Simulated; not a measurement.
# CH₄ISi radical: single points with varied inputs

Aim: run CH₄ISi radical under a spread of inputs, and see what each costs and gives.

Program: an electronic-structure code, Gaussian basis. Level of theory: the settings change from run to run. These are calculated values, not measurements.

### 1 The relaxed structure

The geometry comes from an earlier relaxation with PBE0-D4 in a triple-zeta def2 set; it is a stationary point, not always the lowest conformer. I takes a core potential in def2 sets; no spin-orbit term is included.

SMILES `C[SiH]I`, 7 atoms, charge 0, spin multiplicity 2.

Atoms are counted from 1 here; the program's logs count them from 0.

Bond lengths: C1–Si2 1.871 Å, C1–H4 1.093 Å, C1–H5 1.093 Å, C1–H6 1.091 Å, Si2–I3 2.445 Å, Si2–H7 1.492 Å. Angles: Si2–C1–H4 109.6°, Si2–C1–H5 110.2°, Si2–C1–H6 110.9°, H4–C1–H5 108.6°, H4–C1–H6 108.8°, H5–C1–H6 108.7°, C1–Si2–I3 110.5°, C1–Si2–H7 111.3°, I3–Si2–H7 107.3°.

### 2 r2SCAN50/def2-mTZVP

Options: the search for lower states set to off.

The input, in.yaml:

```yaml
crystal:
  periodic: [false, false, false]
  atoms:
    - {symbol: C, position_ang: [-0.678176, 0.449178, -0.331051]}
    - {symbol: Si, position_ang: [1.037337, -0.273943, -0.145735]}
    - {symbol: I, position_ang: [0.913737, -2.560710, 0.711598]}
    - {symbol: H, position_ang: [-0.606075, 1.469783, -0.716090]}
    - {symbol: H, position_ang: [-1.183166, 0.476137, 0.638377]}
    - {symbol: H, position_ang: [-1.279128, -0.144636, -1.021074]}
    - {symbol: H, position_ang: [1.856670, 0.516191, 0.818277]}
basis:
  gaussian: {orbitals: def2-mTZVP}
magnetization: {spin_polarized: true, initial_magnetization: 1}
hamiltonian: {xc: {name: r2SCAN50}}
scf: {lower_state_search: off}
output: {forces: true}
```

Run with:

```console
dft run in.yaml --threads 4 --pin off --events-out ev --progress --plain --max-ram 10444MiB
```

Standard output, shortened:

```text
Functional definition: r2SCAN50
  name "r2SCAN50"
  cite "Bursch, Neugebauer, Ehlert & Grimme, J. Chem. Phys. 156, 134105 (2022) doi:10.1063/5.0086040"
  cite "Furness, Kaplan, Ning, Perdew & Sun, J. Phys. Chem. Lett. 11, 8208 (2020) doi:10.1021/acs.jpclett.0c02405"
  cite "Furness, Kaplan, Ning, Perdew & Sun, J. Phys. Chem. Lett. 11, 9248 (2020) doi:10.1021/acs.jpclett.0c03077"
  parent r2scan
[...]
836 factors; integrals over basis functions are off by at most 1.1e-3 eV
[...]
mean field -17078.97777991 eV, -627.6408568646 hartree, gradient 2.3e-6 eV, S^2 0.753589; 0 other end points of the search recorded, 0 dependent functions left out
[...]
reference -17078.97778794 eV, -627.6408571599 hartree; 25, 24 occupied and 64, 65 virtual orbitals, 836 factors
Total energy: -17078.97778794 eV, -627.6408571599 hartree
Atom 0 at    -0.678176     0.449178    -0.331051 Å, force    -0.038110     0.017800    -0.000788 eV/Å
Atom 1 at     1.037337    -0.273943    -0.145735 Å, force     0.000098     0.185791     0.161728 eV/Å
Atom 2 at     0.913737    -2.560710     0.711598 Å, force    -0.000652    -0.007156    -0.002600 eV/Å
Atom 3 at    -0.606075     1.469783    -0.716090 Å, force    -0.078424    -0.288079     0.109802 eV/Å
Atom 4 at    -1.183166     0.476137     0.638377 Å, force     0.109957     0.011937    -0.308342 eV/Å
Atom 5 at    -1.279128    -0.144636    -1.021074 Å, force     0.137091     0.206608     0.206221 eV/Å
Atom 6 at     1.856670     0.516191     0.818277 Å, force    -0.129960    -0.126902    -0.166021 eV/Å
Dipole moment:    -0.145827     0.360506    -0.139467 e Å
Checks for a lower state left out: stability, starts, cluster_reference, orbital_swaps, neighbouring_geometries, increment
```

Wall time 3 s (4 threads of Arm Neoverse V1, shared host).

Largest force 0.328 eV/Å, dipole 1.98 D, ⟨S²⟩ 0.754.

### 3 PBEsol/def2-TZVPD

Options: charge +1, multiplicity 1, unrestricted orbitals, atoms shaken by 0.15 Å, a point charge of 2.00 e beside it.

The input, in.yaml:

```yaml
crystal:
  periodic: [false, false, false]
  atoms:
    - {symbol: C, position_ang: [-0.707039, 0.545688, -0.394811]}
    - {symbol: Si, position_ang: [1.014520, -0.096688, -0.005244]}
    - {symbol: I, position_ang: [1.034061, -2.683002, 0.736136]}
    - {symbol: H, position_ang: [-0.654213, 1.553968, -0.690829]}
    - {symbol: H, position_ang: [-1.054168, 0.804785, 0.895182]}
    - {symbol: H, position_ang: [-1.035797, -0.297501, -0.936041]}
    - {symbol: H, position_ang: [1.957330, 0.518864, 0.960163]}
basis:
  gaussian: {orbitals: def2-TZVPD, point_charges: [{charge: 2.00, position_ang: [4.652, 0.272, 0.817]}]}
total_charge: 1
magnetization: {spin_polarized: true, initial_magnetization: 0}
hamiltonian: {xc: {name: PBEsol}}
```

Launched as before.

Standard output, shortened:

```text
Functional definition: PBEsol
  name "PBEsol"
  cite "Perdew et al., Phys. Rev. Lett. 100, 136406 (2008) doi:10.1103/PhysRevLett.100.136406"
  cite "Perdew, Burke & Ernzerhof, Phys. Rev. Lett. 77, 3865 (1996) doi:10.1103/PhysRevLett.77.3865"
  parent pbesol
[...]
1067 factors; their error is unknown
[...]
mean field -17035.19081546 eV, -626.0317156012 hartree, gradient 2.0e-6 eV, S^2 0.706410; 9 other end points of the search recorded, 0 dependent functions left out
reference -17035.19089823 eV, -626.0317186427 hartree; 24, 24 occupied and 151, 151 virtual orbitals, 1067 factors
Total energy: -17035.19089823 eV, -626.0317186427 hartree
```

Wall time 26 s (4 threads of Arm Neoverse V1, shared host); peak memory 0.51 GiB.

⟨S²⟩ 0.706. The spin excess of 0.71 shows a contaminated determinant.

### 4 revPBE0/STO-3G

Options: atoms shaken by 0.03 Å, a grid of angular degree 23, D3(BJ) dispersion.

The input, in.yaml:

```yaml
crystal:
  periodic: [false, false, false]
  atoms:
    - {symbol: C, position_ang: [-0.675488, 0.450314, -0.379361]}
    - {symbol: Si, position_ang: [1.127951, -0.235853, -0.150925]}
    - {symbol: I, position_ang: [0.890763, -2.577808, 0.752046]}
    - {symbol: H, position_ang: [-0.583179, 1.496608, -0.689004]}
    - {symbol: H, position_ang: [-1.180968, 0.425085, 0.611994]}
    - {symbol: H, position_ang: [-1.274921, -0.179846, -1.036870]}
    - {symbol: H, position_ang: [1.914167, 0.507718, 0.789652]}
basis:
  gaussian: {orbitals: STO-3G, final_grid: {core_spheres: 8, valence_spheres: 7, degree: 23}}
magnetization: {spin_polarized: true, initial_magnetization: 1}
hamiltonian: {xc: {name: revPBE0}, dispersion: d3bj}
```

The command is unchanged.

Standard output:

```text
Functional definition: revPBE0
  name "revPBE0"
  cite "Zhang & Yang, Phys. Rev. Lett. 80, 890 (1998) doi:10.1103/PhysRevLett.80.890"
  cite "Adamo & Barone, J. Chem. Phys. 110, 6158 (1999) doi:10.1063/1.478522"
  cite "Perdew, Burke & Ernzerhof, Phys. Rev. Lett. 77, 3865 (1996) doi:10.1103/PhysRevLett.77.3865"
  parameter a = 0.25
  parameter kappa = 1.245
  parameter beta = 0.06672455060314922
  exchange = (1 - a)*pbe_x(kappa = kappa, mu = beta*pi^2/3) + a*exact_x
  correlation = pbe_c(beta = beta)
500 factors; integrals over basis functions are off by at most 4.1e-5 eV
mean field evaluation 1: about -195346.1774 eV, gradient 1.1e1 eV
mean field evaluation 2: about -195346.3314 eV, gradient 1.0e1 eV
mean field evaluation 4: about -195347.3715 eV, gradient 1.6e-1 eV
mean field evaluation 8: about -195347.3471 eV, gradient 8.2e-3 eV
mean field -195347.34714842 eV, -7178.8825965169 hartree, gradient 7.2e-5 eV, S^2 0.751197; 0 other end points of the search recorded, 0 dependent functions left out
reference -195347.34716783 eV, -7178.8825972300 hartree; 39, 38 occupied and 6, 7 virtual orbitals, 500 factors
Total energy: -195347.70101507 eV, -7178.8956008761 hartree
```

Wall time 0.7 s (4 threads of Arm Neoverse V1, shared host).

⟨S²⟩ 0.751.

### 5 rPW86-PBE/def2-TZVP

The input, in.yaml:

```yaml
crystal:
  periodic: [false, false, false]
  atoms:
    - {symbol: C, position_ang: [-0.678176, 0.449178, -0.331051]}
    - {symbol: Si, position_ang: [1.037337, -0.273943, -0.145735]}
    - {symbol: I, position_ang: [0.913737, -2.560710, 0.711598]}
    - {symbol: H, position_ang: [-0.606075, 1.469783, -0.716090]}
    - {symbol: H, position_ang: [-1.183166, 0.476137, 0.638377]}
    - {symbol: H, position_ang: [-1.279128, -0.144636, -1.021074]}
    - {symbol: H, position_ang: [1.856670, 0.516191, 0.818277]}
basis:
  gaussian: {orbitals: def2-TZVP}
magnetization: {spin_polarized: true, initial_magnetization: 1}
hamiltonian: {xc: {name: rPW86-PBE}}
```

Same command.

Standard output:

```text
Functional definition: rPW86-PBE
  name "rPW86-PBE"
  cite "Murray, Lee & Langreth, J. Chem. Theory Comput. 5, 2754 (2009) doi:10.1021/ct900365q"
  cite "Perdew, Burke & Ernzerhof, Phys. Rev. Lett. 77, 3865 (1996) doi:10.1103/PhysRevLett.77.3865"
  parent pbe
  exchange = rpw86_x
  correlation = pbe_c
975 factors; their error is unknown
mean field evaluation 1: about -17088.6628 eV, gradient 4.7e1 eV
mean field evaluation 2: about -17062.7359 eV, gradient 7.2e1 eV
mean field evaluation 4: about -17098.9312 eV, gradient 7.7e0 eV
mean field evaluation 8: about -17099.2074 eV, gradient 1.7e-1 eV
mean field evaluation 16: about -17099.1859 eV, gradient 1.7e-4 eV
mean field -17099.18588469 eV, -628.3834910179 hartree, gradient 3.6e-5 eV, S^2 0.752068; 0 other end points of the search recorded, 0 dependent functions left out
reference -17099.18598569 eV, -628.3834947294 hartree; 25, 24 occupied and 117, 118 virtual orbitals, 975 factors
Total energy: -17099.18598569 eV, -628.3834947294 hartree
```

It took 4.7 s on 4 threads of Arm Neoverse V1, shared host; peak memory 0.27 GiB.

⟨S²⟩ 0.752.

### 6 LC-wPBE/def2-TZVP

This run has multiplicity 4, atoms shaken by 0.08 Å, high accuracy.

The input, in.yaml:

```yaml
crystal:
  periodic: [false, false, false]
  atoms:
    - {symbol: C, position_ang: [-0.689244, 0.489728, -0.560183]}
    - {symbol: Si, position_ang: [1.039840, -0.250302, 0.023842]}
    - {symbol: I, position_ang: [0.966864, -2.538435, 0.716756]}
    - {symbol: H, position_ang: [-0.652110, 1.505599, -0.605434]}
    - {symbol: H, position_ang: [-1.196802, 0.489721, 0.582272]}
    - {symbol: H, position_ang: [-1.170351, -0.117235, -0.835217]}
    - {symbol: H, position_ang: [1.713797, 0.572395, 0.811340]}
basis:
  gaussian: {orbitals: def2-TZVP}
magnetization: {spin_polarized: true, initial_magnetization: 3}
hamiltonian: {xc: {name: LC-wPBE}}
accuracy: high
```

Launched as before.

Standard output, shortened:

```text
Functional definition: LC-wPBE
  name "LC-wPBE"
  cite "Vydrov & Scuseria, J. Chem. Phys. 125, 234109 (2006) doi:10.1063/1.2409292"
  cite "Heyd & Scuseria, J. Chem. Phys. 120, 7274 (2004) doi:10.1063/1.1668634"
  cite "Ernzerhof & Perdew, J. Chem. Phys. 109, 3313 (1998) doi:10.1063/1.476928"
  cite "Perdew, Burke & Ernzerhof, Phys. Rev. Lett. 77, 3865 (1996) doi:10.1103/PhysRevLett.77.3865"
  parent pbe
[...]
2573 factors; integrals over basis functions are off by at most 6.3e-9 eV
613 factors; integrals over basis functions are off by at most 5.2e-9 eV
[...]
mean field -17070.20443713 eV, -627.3184424645 hartree, gradient 6.5e-8 eV, S^2 3.761698; 4 other end points of the search recorded, 0 dependent functions left out
reference -17070.20443713 eV, -627.3184424645 hartree; 26, 23 occupied and 116, 119 virtual orbitals, 2573 factors
Total energy: -17070.20443713 eV, -627.3184424645 hartree
```

Run time: 20 s. Hardware: 4 threads of Arm Neoverse V1, shared host; peak memory 0.69 GiB.

⟨S²⟩ 3.762.

### 7 B97M-V/def2-mTZVPP

The input, in.yaml:

```yaml
crystal:
  periodic: [false, false, false]
  atoms:
    - {symbol: C, position_ang: [-0.678176, 0.449178, -0.331051]}
    - {symbol: Si, position_ang: [1.037337, -0.273943, -0.145735]}
    - {symbol: I, position_ang: [0.913737, -2.560710, 0.711598]}
    - {symbol: H, position_ang: [-0.606075, 1.469783, -0.716090]}
    - {symbol: H, position_ang: [-1.183166, 0.476137, 0.638377]}
    - {symbol: H, position_ang: [-1.279128, -0.144636, -1.021074]}
    - {symbol: H, position_ang: [1.856670, 0.516191, 0.818277]}
basis:
  gaussian: {orbitals: def2-mTZVPP}
magnetization: {spin_polarized: true, initial_magnetization: 1}
hamiltonian: {xc: {name: B97M-V}}
output: {forces: true}
```

Launched as before.

Standard output, shortened:

```text
Functional definition: B97M-V
  name "B97M-V"
  cite "Mardirossian & Head-Gordon, J. Chem. Phys. 142, 074111 (2015) doi:10.1063/1.4907719"
  cite "Becke, J. Chem. Phys. 107, 8554 (1997) doi:10.1063/1.475007"
  cite "Vydrov & Van Voorhis, J. Chem. Phys. 133, 244103 (2010) doi:10.1063/1.3521275"
  # Of w^i u^j: cxij and so on, Table III.
[...]
  gx(w, u) = cx00 + cx01*u + cx02*u^2 + (cx10 + cx11*u)*w
  gss(w, u) = css00 + css02*u^2 + css10*w + (css32*w^3 + css42*w^4)*u^2
  gos(w, u) = cos00 + cos01*u + cos03*u^3 + cos10*w + cos32*w^3*u^2
[...]
      + integral(e_c_pw_mod_opposite_spin*gos(b97_w_opposite, b97_u_opposite)) + vv10(b, c)
973 factors; their error is unknown
[...]
mean field -17076.82811893 eV, -627.5618582808 hartree, gradient 4.5e-5 eV, S^2 0.752772; 0 other end points of the search recorded, 0 dependent functions left out
[...]
reference -17076.82817130 eV, -627.5618602055 hartree; 25, 24 occupied and 77, 78 virtual orbitals, 973 factors
Total energy: -17076.82817130 eV, -627.5618602055 hartree
Atom 0 at    -0.678176     0.449178    -0.331051 Å, force    -0.105959     0.059319     0.006010 eV/Å
Atom 1 at     1.037337    -0.273943    -0.145735 Å, force     0.108092     0.207437    -0.160871 eV/Å
Atom 2 at     0.913737    -2.560710     0.711598 Å, force    -0.017584    -0.268011     0.111448 eV/Å
Atom 3 at    -0.606075     1.469783    -0.716090 Å, force    -0.052222    -0.141183     0.058059 eV/Å
Atom 4 at    -1.183166     0.476137     0.638377 Å, force     0.027151     0.018157    -0.148163 eV/Å
Atom 5 at    -1.279128    -0.144636    -1.021074 Å, force     0.061897     0.108708     0.107801 eV/Å
Atom 6 at     1.856670     0.516191     0.818277 Å, force    -0.021374     0.015573     0.025716 eV/Å
Dipole moment:    -0.183318     0.289077    -0.101736 e Å
```

Wall time 7 s (4 threads of Arm Neoverse V1, shared host); peak memory 0.3 GiB.

Largest force 0.291 eV/Å, dipole 1.72 D, ⟨S²⟩ 0.753.

### 8 B2GP-PLYP/def2-SVP

Set apart from the defaults: atoms shaken by 0.08 Å, high accuracy.

The input, in.yaml:

```yaml
crystal:
  periodic: [false, false, false]
  atoms:
    - {symbol: C, position_ang: [-0.708188, 0.336718, -0.360461]}
    - {symbol: Si, position_ang: [0.974773, -0.489152, -0.109777]}
    - {symbol: I, position_ang: [0.847566, -2.565603, 0.685239]}
    - {symbol: H, position_ang: [-0.510945, 1.445999, -0.622785]}
    - {symbol: H, position_ang: [-1.237163, 0.463031, 0.584536]}
    - {symbol: H, position_ang: [-1.179020, -0.005067, -0.887757]}
    - {symbol: H, position_ang: [1.816843, 0.451035, 0.855273]}
basis:
  gaussian: {orbitals: def2-SVP}
magnetization: {spin_polarized: true, initial_magnetization: 1}
hamiltonian: {xc: {name: B2GP-PLYP}}
accuracy: high
```

Launched as before.

Standard output, shortened:

```text
Functional definition: B2GP-PLYP
  name "B2GP-PLYP"
  cite "Karton, Tarnopolsky, Lamère, Schatz & Martin, J. Phys. Chem. A 112, 12868 (2008) doi:10.1021/jp801805p"
  cite "Becke, Phys. Rev. A 38, 3098 (1988) doi:10.1103/PhysRevA.38.3098"
  cite "Lee, Yang & Parr, Phys. Rev. B 37, 785 (1988) doi:10.1103/PhysRevB.37.785"
[...]
1797 factors; integrals over basis functions are off by at most 3.8e-9 eV
[...]
mean field -17053.42652723 eV, -626.7018656479 hartree, gradient 3.6e-8 eV, S^2 0.753005; 0 other end points of the search recorded, 0 dependent functions left out
10 core orbitals not correlated: weight in the atoms' cores, before any rotation towards them, 1.000 or more for the frozen orbitals, at most 0.000 for the correlated occupied ones
reference -17053.42654448 eV, -626.7018662821 hartree; 15, 14 occupied and 53, 54 virtual orbitals, 1797 factors
second order -10.88786175 eV of doubles, -0.00000000 eV of singles
Total energy: -17057.34617471 eV, -626.8459100362 hartree
```

Wall time 6 s (4 threads of Arm Neoverse V1, shared host); peak memory 0.38 GiB.

⟨S²⟩ 0.753.

### 9 All runs side by side

```tsv
level	charge	multiplicity	geometry	functions	energy (eV)	time
r2SCAN50/def2-mTZVP	0	2	relaxed	89	-17078.978	3 s
PBEsol/def2-TZVPD	1	1	shaken, point charge	175	-17035.191	26 s
revPBE0/STO-3G	0	2	shaken	45	-195347.701	0.7 s
rPW86-PBE/def2-TZVP	0	2	relaxed	142	-17099.186	4.7 s
LC-wPBE/def2-TZVP	0	4	shaken	142	-17070.204	20 s
B97M-V/def2-mTZVPP	0	2	relaxed	102	-17076.828	7 s
B2GP-PLYP/def2-SVP	0	2	shaken	78	-17057.346	6 s
```

### 10 What came out

```
                                         quantity                    value
                                             runs                        7
                                         quickest    revPBE0/STO-3G, 0.7 s
                                          slowest  PBEsol/def2-TZVPD, 26 s
spread of total energies, same state and geometry                  22.4 eV
                  dipole, same state and geometry           1.72 to 1.98 D
```

What this shows: Run time spans a factor of 36, from revPBE0/STO-3G to PBEsol/def2-TZVPD. The jobs differ in tasks and options as well as level. At the PBE0-D4/def2-TZVP geometry and in the same state, runs without warnings or point charges leave forces up to 0.33 eV/Å (r2SCAN50/def2-mTZVP).
